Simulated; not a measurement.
# YbP (Fm-3m): equation of state

The task here is to estimate one member of a computed series from the others.

Computed with an electronic-structure code (DFT PBE+U (U_eff = 6 eV on Yb 4f), scalar-relativistic, plane waves, PAW, unless a step's input says otherwise).

### The starting structure

The structure is cubic, space group Fm-3m (No. 225). Conventional cell: a = 5.717 Å, b = 5.717 Å, c = 5.717 Å, α = 90.00°, β = 90.00°, γ = 90.00°. Yb (site symmetry m-3m) has 6 P at 2.86 Å as nearest neighbours. Around P (site symmetry m-3m) lie 6 Yb at 2.86 Å.

As a file:

```
Yb P
1.0
     0.00000    2.85842    2.85842
     2.85842    0.00000    2.85842
     2.85842    2.85842    0.00000
Yb P
1 1
Direct
  0.50000 0.50000 0.50000
  0.00000 0.00000 0.00000
```

This cell comes from an earlier session at PBE+U (U_eff = 6 eV on Yb 4f): 23.355 Å³/atom at 0.00 GPa, on a 10×10×10 mesh.

Volume factors to run: 0.980, 1.020, 0.960, 1.040.

The first run:

Contents of input.yaml:

```yaml
crystal:
  lattice:
    - [0.0, 2.8392317551, 2.8392317551]
    - [2.8392317551, 0.0, 2.8392317551]
    - [2.8392317551, 2.8392317551, 0.0]
  atoms:
    - { symbol: Yb, position: [0.5, 0.5, 0.5], spin: 0.05 }
    - { symbol: P, position: [0.0, 0.0, 0.0] }
basis:
  ecutwfc: 420
  ecutrho_ratio: 4
kpoints:
  mp_grid: { grid: [10, 10, 10] }
hamiltonian:
  xc: pbe
  hubbard:
    sites:
      - { species: Yb, l: f, u_eff: 6.0, starting_ns: start.occupation_matrices }
    ns_hold: { iters: 6 }
scf:
  occupations: { method: gaussian, width: 0.05 }
  lower_state_search: "off"
output:
  forces: true
  stress: true
  eigenvalues: true
  populations: true
  hubbard: { sites: [{ species: Yb, l: f }] }
magnetization:
  spin_polarized: true
```


On the command line:

```
dft run input.yaml --threads 4 --pin off --max-ram 10240MiB --backend cpu --events-out ev --progress --plain --runs-dir out
```

Steps of the session up to this table: Scaling the volume by 0.980; At 1.020 of the relaxed volume; Scaling the volume by 0.960; At 1.040 of the relaxed volume.

One of the session's tables, all rows but one given; the rest of the session is left out.

| volume (Å³/atom) | energy (meV/atom) | pressure (GPa) |
| --- | --- | --- |
| 22.421 | 6.90 | 2.42 |
| 22.888 | ? | ? |
| 23.355 | 0.00 | 0.00 |
| 23.822 | 1.52 | -1.04 |
| 24.289 | 5.93 | -1.97 |

Q: Estimate the row for volume (Å³/atom) = 22.888 from the others.

Worked estimate for «energy (meV/atom)». A straight line through the neighbours (22.421, 6.90) and (23.355, 0.00) gives 6.90 + (0.00 − 6.90) × (22.888 − 22.421) / (23.355 − 22.421) = 3.45; a parabola fitted to 3 rows on both sides gives 1.79.

As computed: energy (meV/atom): 1.68; pressure (GPa): 1.15. In «energy (meV/atom)» the line misses by +1.77 and the parabola by +0.11.

volume (Å³/atom), energy (meV/atom) and a bar:
```
    22.42        6.9 ##############################
    22.89        1.7 #######
    23.35        0.0 
    23.82        1.5 #######
    24.29        5.9 ##########################
```

Limits of these values: Warnings in the runs' records: seeded moment not kept, filled band counts differ across k points, stability check not made.

Run times: 5 of the runs behind this (inputs of 2 atoms) took 2.6 to 6.4 s of wall time each (median 2.7 s), on 4 threads of Arm Neoverse V2. The hosts were shared, so the times are rough. The program was a development build.
